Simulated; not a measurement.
**TaCl+ (doublet): one geometry, many settings**

What do other methods and options give for TaCl+ (doublet) at this geometry, and how long do they take?

Computed with an electronic-structure code, Gaussian basis. Level: the settings change from run to run.

16 further runs of the same task are left out: 8 for a known fault of the program, 3 that didn't finish, 5 set aside as unsound or not needed. Runs told in other sessions of the task aren't counted.

**1. The system**

The geometry is a PBE0/def2-TZVP stationary point (not a proven minimum) of the parent state, kept for this charge and spin. No spin-orbit coupling is included. Elements past krypton take def2 core potentials.

2 atoms, charge 1, spin multiplicity 2.

Atoms are counted from 1 here; the program's logs count them from 0.

Bond lengths: Ta1–Cl2 2.208 Å.

**2. BCCD on ROHF/def2-SVP**

in.yaml

```yaml
crystal:
  periodic: [false, false, false]
  atoms:
    - {symbol: Ta, position_ang: [0.000000, 0.000000, 0.000000]}
    - {symbol: Cl, position_ang: [0.000000, 0.000000, 2.208400]}
basis:
  gaussian: {orbitals: def2-SVP}
total_charge: 1
magnetization: {spin_polarized: false, initial_magnetization: 1}
hamiltonian: {pseudopotentials: {relativity: scalar}}
correlation: {method: bccd, electrons: outside_noble_gas}
scf: {lower_state_search: light}
output: {forces: true}
```

On the command line:

```bash
> dft run in.yaml --threads 1 --pin off --events-out ev --progress --plain --max-ram 2393MiB
```

The log of the run, shortened:

```text
Functional definition: HF
  name "HF"
  cite "Fock, Z. Phys. 61, 126 (1930) doi:10.1007/BF01340294"
  parent pbe
[...]
475 factors; integrals over basis functions are off by at most 1.2e-3 eV
[...]
mean field -14059.54925255 eV, -516.6789051266 hartree, gradient 7.8e-6 eV, S^2 0.750000; 25 other end points of the search recorded, 0 dependent functions left out
[...]
determinant -14059.54925255 eV, -516.6789051266 hartree, with singles and doubles -14065.67655031 eV, -516.9040791661 hartree
determinant -14059.04522914 eV, -516.6603826077 hartree, with singles and doubles -14064.88018116 eV, -516.8748131396 hartree
determinant -14058.83859329 eV, -516.6527888804 hartree, with singles and doubles -14065.11672394 eV, -516.8835059263 hartree
determinant -14058.50833954 eV, -516.6406522788 hartree, with singles and doubles -14064.22582516 eV, -516.8507659998 hartree
determinant -14058.31767269 eV, -516.6336454013 hartree, with singles and doubles -14064.28560449 eV, -516.8529628497 hartree
determinant -14058.16977793 eV, -516.6282103692 hartree, with singles and doubles -14063.96078317 eV, -516.8410258866 hartree
determinant -14057.95787878 eV, -516.6204232189 hartree, with singles and doubles -14064.02397568 eV, -516.8433481684 hartree
determinant -14057.58551904 eV, -516.6067392509 hartree, with singles and doubles -14063.41902757 eV, -516.8211167355 hartree
determinant -14057.26507654 eV, -516.5949632063 hartree, with singles and doubles -14062.98546702 eV, -516.8051836790 hartree
determinant -14057.05124928 eV, -516.5871051996 hartree, with singles and doubles -14063.48354552 eV, -516.8234877263 hartree
determinant -14056.67018122 eV, -516.5731012065 hartree, with singles and doubles -14062.52698668 eV, -516.7883348375 hartree
unrestricted determinant -14060.31451406 eV, -516.7070279682 hartree, S^2 1.7139
9 core orbitals not correlated: weight in the atoms' cores, before any rotation towards them, 0.996 or more for the frozen orbitals, at most 0.003 for the correlated occupied ones
reference -14059.54925255 eV, -516.6789051266 hartree; 6, 5 occupied and 35, 36 virtual orbitals, 475 factors
second order -5.48788036 eV of doubles, -0.00787637 eV of singles
cycle   1  -6.07523231 eV  change    5.2e-2 eV  update   2.5e-2
[...]
cycle  22  -6.09897400 eV  change   -1.7e-7 eV  update   1.9e-7
WARN: the results are in doubt because among natural orbitals full CI differs from the method by -0.119 eV
[...]
Total energy: -14065.64822656 eV, -516.9030382872 hartree
Relativity: scalar
Atom 0 at     0.000000     0.000000     0.000000 Å, force    -0.000000     0.000000     1.015588 eV/Å
Atom 1 at     0.000000     0.000000     2.208400 Å, force     0.000000     0.000000    -1.015588 eV/Å
Dipole moment:    -0.000000     0.000000    -0.700866 e Å
In doubt: among natural orbitals full CI differs from the method by -0.119 eV
```

Wall time 23 s (1 thread of Arm Neoverse V1, shared host).

From the report: correlation -6.0990 eV; largest double amplitude 0.23. Mind the lines of doubt at the end of the log.

**3. CISD/def2-mTZVP**

in.yaml

```yaml
crystal:
  periodic: [false, false, false]
  atoms:
    - {symbol: Ta, position_ang: [0.000000, 0.000000, 0.000000]}
    - {symbol: Cl, position_ang: [0.000000, 0.000000, 2.208400]}
basis:
  gaussian: {orbitals: def2-mTZVP, fitting: {mean_field: def2-universal-jkfit}}
total_charge: 1
magnetization: {spin_polarized: false, initial_magnetization: 1}
correlation: {active_space: {ras: {orbitals: [5, 1, 43], electrons: 11, max_holes: 2, max_particles: 2}, fixed_orbitals: true}}
scf: {lower_state_search: off}
```

The command is unchanged.

The log of the run:

```text
Functional definition: HF
  name "HF"
  cite "Fock, Z. Phys. 61, 126 (1930) doi:10.1007/BF01340294"
  parent pbe
  exchange = exact_x
  correlation = 0
these checks for a lower state are left out or cut short: stability, starts, cluster_reference, orbital_swaps, neighbouring_geometries, increment
355 factors; integrals over basis functions are off by at most 1.2e-1 eV
mean field evaluation 1: about -14024.8343 eV, gradient 3.5e1 eV
mean field evaluation 2: about -14025.9058 eV, gradient 3.6e1 eV
mean field evaluation 4: about -14029.3285 eV, gradient 1.7e0 eV
mean field evaluation 8: about -14029.4215 eV, gradient 5.9e-3 eV
mean field -14029.42146369 eV, -515.5717293074 hartree, gradient 2.0e-6 eV, S^2 0.750000; 0 other end points of the search recorded, 0 dependent functions left out
reference -14029.42146369 eV, -515.5717293074 hartree; 15, 14 occupied and 43, 44 virtual orbitals, 355 factors
state -14034.82819571 eV, -515.7704230443 hartree
Total energy: -14034.82819571 eV, -515.7704230443 hartree
Checks for a lower state left out: stability, starts, cluster_reference, orbital_swaps, neighbouring_geometries, increment
```

It took 6 s on 1 thread of Arm Neoverse V1, shared host.

From the report: 32,801 determinants.

**4. MP2 on UHF/def2-SVP**

in.yaml

```yaml
crystal:
  periodic: [false, false, false]
  atoms:
    - {symbol: Ta, position_ang: [0.000000, 0.000000, 0.000000]}
    - {symbol: Cl, position_ang: [0.000000, 0.000000, 2.208400]}
basis:
  gaussian: {orbitals: def2-SVP}
total_charge: 1
magnetization: {spin_polarized: true, initial_magnetization: 1}
correlation: {method: mp2, electrons: all}
```

Launched as before.

The log of the run, shortened:

```text
Functional definition: HF
  name "HF"
  cite "Fock, Z. Phys. 61, 126 (1930) doi:10.1007/BF01340294"
  parent pbe
[...]
475 factors; integrals over basis functions are off by at most 1.2e-3 eV
[...]
mean field -14026.33534437 eV, -515.4583165140 hartree, gradient 2.0e-6 eV, S^2 1.713950; 36 other end points of the search recorded, 0 dependent functions left out
reference -14026.33534437 eV, -515.4583165140 hartree; 15, 14 occupied and 35, 36 virtual orbitals, 475 factors
second order -8.44729099 eV of doubles, -0.00000000 eV of singles
Total energy: -14034.78263536 eV, -515.7687487322 hartree
```

Wall time 8.5 s (1 thread of Arm Neoverse V1, shared host).

From the report: ⟨S²⟩ of the determinant 1.714 (pure doublet: 0.75). The determinant of MP2 (⟨S²⟩ 1.71) is far from a pure spin state, so its energy mixes those of several spin states; that is harmless only where they are near-degenerate.

**5. CCSD on UHF/def2-SVP**

Changes to in.yaml since step 4:

```diff
@@ -9,2 +9,3 @@
 magnetization: {spin_polarized: true, initial_magnetization: 1}
-correlation: {method: mp2, electrons: all}
+hamiltonian: {pseudopotentials: {relativity: none}}
+correlation: {method: ccsd, electrons: valence}
```

The command is unchanged.

The log of the run, shortened:

```text
Functional definition: HF
  name "HF"
  cite "Fock, Z. Phys. 61, 126 (1930) doi:10.1007/BF01340294"
  parent pbe
[...]
475 factors; integrals over basis functions are off by at most 1.2e-3 eV
[...]
mean field -14026.33534437 eV, -515.4583165140 hartree, gradient 2.0e-6 eV, S^2 1.713950; 48 other end points of the search recorded, 0 dependent functions left out
determinant -14026.33534437 eV, -515.4583165140 hartree, with singles and doubles -14035.09561646 eV, -515.7802505755 hartree
determinant -14026.28429937 eV, -515.4564406448 hartree, with singles and doubles -14035.12332548 eV, -515.7812688632 hartree
determinant -14026.09021389 eV, -515.4493081351 hartree, with singles and doubles -14034.78810842 eV, -515.7689498632 hartree
determinant -14026.00619363 eV, -515.4462204473 hartree, with singles and doubles -14034.79505471 eV, -515.7692051350 hartree
[...]
determinant -14025.89354943 eV, -515.4420808495 hartree, with singles and doubles -14034.85915477 eV, -515.7715607688 hartree
determinant -14025.79958493 eV, -515.4386277179 hartree, with singles and doubles -14034.87829120 eV, -515.7722640195 hartree
determinant -14025.14087535 eV, -515.4144205872 hartree, with singles and doubles -14034.74965032 eV, -515.7675365543 hartree
5 core orbitals not correlated: weight in the atoms' cores, before any rotation towards them, 1.000 or more for the frozen orbitals, at most 0.000 for the correlated occupied ones
reference -14026.28429937 eV, -515.4564406448 hartree; 10, 9 occupied and 35, 36 virtual orbitals, 475 factors
second order -8.27374537 eV of doubles, -0.00000000 eV of singles
cycle   1  -8.88573172 eV  change   -1.5e-6 eV  update   3.4e-6
WARN: the results are in doubt because among natural orbitals the method converges to other amplitudes
Total energy: -14035.17003109 eV, -515.7829852627 hartree
In doubt: among natural orbitals the method converges to other amplitudes
```

It took 75 s on 1 thread of Arm Neoverse V1, shared host.

From the report: ⟨S²⟩ of the determinant 1.673 (pure doublet: 0.75); correlation -8.8857 eV; T1 0.037; largest double amplitude 0.19. The determinant of CCSD (⟨S²⟩ 1.67) is far from a pure spin state, so its energy mixes those of several spin states; that is harmless only where they are near-degenerate. The program marks this result as in doubt; its last lines say why.

**6. CISD/def2-SVP**

in.yaml

```yaml
crystal:
  periodic: [false, false, false]
  atoms:
    - {symbol: Ta, position_ang: [0.000000, 0.000000, 0.000000]}
    - {symbol: Cl, position_ang: [0.000000, 0.000000, 2.208400]}
basis:
  gaussian: {orbitals: def2-SVP}
total_charge: 1
magnetization: {spin_polarized: false, initial_magnetization: 1}
correlation: {active_space: {ras: {orbitals: [14, 1, 35], electrons: 29, max_holes: 2, max_particles: 2}, fixed_orbitals: true}}
```

Same command.

The log of the run, shortened:

```text
Functional definition: HF
  name "HF"
  cite "Fock, Z. Phys. 61, 126 (1930) doi:10.1007/BF01340294"
  parent pbe
[...]
475 factors; integrals over basis functions are off by at most 1.2e-3 eV
[...]
mean field -14025.57007227 eV, -515.4301932831 hartree, gradient 7.7e-6 eV, S^2 0.750000; 17 other end points of the search recorded, 0 dependent functions left out
reference -14025.57007227 eV, -515.4301932831 hartree; 15, 14 occupied and 35, 36 virtual orbitals, 475 factors
state -14034.15125740 eV, -515.7455460202 hartree
Total energy: -14034.15125740 eV, -515.7455460202 hartree
```

It took 1.8 min on 1 thread of Arm Neoverse V1, shared host; peak memory 0.31 GiB.

From the report: 162,526 determinants.

**7. BCCD(T) on UHF/def2-mTZVP**

in.yaml

```yaml
crystal:
  periodic: [false, false, false]
  atoms:
    - {symbol: Ta, position_ang: [0.000000, 0.000000, 0.000000]}
    - {symbol: Cl, position_ang: [0.000000, 0.000000, 2.208400]}
basis:
  gaussian: {orbitals: def2-mTZVP}
total_charge: 1
magnetization: {spin_polarized: true, initial_magnetization: 1}
correlation: {method: bccd_t, electrons: outside_noble_gas, diis_vectors: 12}
scf: {lower_state_search: full}
output: {forces: true}
```

Launched as before.

The log of the run, shortened:

```text
Functional definition: HF
  name "HF"
  cite "Fock, Z. Phys. 61, 126 (1930) doi:10.1007/BF01340294"
  parent pbe
[...]
620 factors; integrals over basis functions are off by at most 3.0e-4 eV
[...]
mean field -14030.12694319 eV, -515.5976552005 hartree, gradient 6.0e-6 eV, S^2 1.709349; 57 other end points of the search recorded, 0 dependent functions left out
determinant -14030.12694319 eV, -515.5976552005 hartree, with singles and doubles -14035.52594699 eV, -515.7960649308 hartree
determinant -14030.05338472 eV, -515.5949519766 hartree, with singles and doubles -14035.54343088 eV, -515.7967074519 hartree
determinant -14029.92478195 eV, -515.5902259119 hartree, with singles and doubles -14035.29527068 eV, -515.7875877328 hartree
determinant -14029.82165643 eV, -515.5864361192 hartree, with singles and doubles -14035.29071648 eV, -515.7874203689 hartree
[...]
9 core orbitals not correlated: weight in the atoms' cores, before any rotation towards them, 0.996 or more for the frozen orbitals, at most 0.003 for the correlated occupied ones
reference -14030.05338472 eV, -515.5949519766 hartree; 6, 5 occupied and 43, 44 virtual orbitals, 620 factors
second order -4.94120648 eV of doubles, -0.00000000 eV of singles
cycle   1  -5.67551941 eV  change    4.4e-2 eV  update   3.2e-2
[...]
cycle  29  -5.68255993 eV  change   -2.9e-6 eV  update   1.3e-6
perturbative correction -0.38973733 eV, -0.0143225826 hartree
WARN: the results are in doubt because among natural orbitals the method converges to other amplitudes
[...]
Total energy: -14036.12568198 eV, -515.8181047850 hartree
Atom 0 at     0.000000     0.000000     0.000000 Å, force     0.000000     0.000000    -0.269578 eV/Å
Atom 1 at     0.000000     0.000000     2.208400 Å, force    -0.000000    -0.000000     0.269578 eV/Å
Dipole moment:     0.000000    -0.000000    -0.838854 e Å
In doubt: among natural orbitals the method converges to other amplitudes
```

It took 2.2 min on 1 thread of Arm Neoverse V1, shared host; peak memory 0.31 GiB.

From the report: ⟨S²⟩ of the determinant 1.658 (pure doublet: 0.75); correlation -6.0723 eV; largest double amplitude 0.49. The determinant of BCCD(T) (⟨S²⟩ 1.66) is far from a pure spin state, so its energy mixes those of several spin states; that is harmless only where they are near-degenerate. Mind the lines of doubt at the end of the log.

**8. The runs in one table**

 † marks a result that the program doubts.

| level | correlated | functions | energy (eV) | time |
| --- | --- | --- | --- | --- |
| BCCD on ROHF/def2-SVP (relativity set) † | outside noble gas | 50 | -14065.6482 | 23 s |
| CISD/def2-mTZVP | outside noble gas | 58 | -14034.8282 | 6 s |
| MP2 on UHF/def2-SVP | all | 50 | -14034.7826 | 8.5 s |
| CCSD on UHF/def2-SVP † | valence | 50 | -14035.1700 | 75 s |
| CISD/def2-SVP | all | 50 | -14034.1513 | 1.8 min |
| BCCD(T) on UHF/def2-mTZVP † | outside noble gas | 58 | -14036.1257 | 2.2 min |

**9. Summary of results**

```
quantity                                 value
    runs                                     6
quickest                  CISD/def2-mTZVP, 6 s
 slowest  BCCD(T) on UHF/def2-mTZVP †, 2.2 min
```

**Reading.** Total energies in different bases, with other cores or another treatment of relativity can't be set against each other. BCCD(T) on UHF/def2-mTZVP † took 22 times as long as CISD/def2-mTZVP; the jobs differ in more than the method.
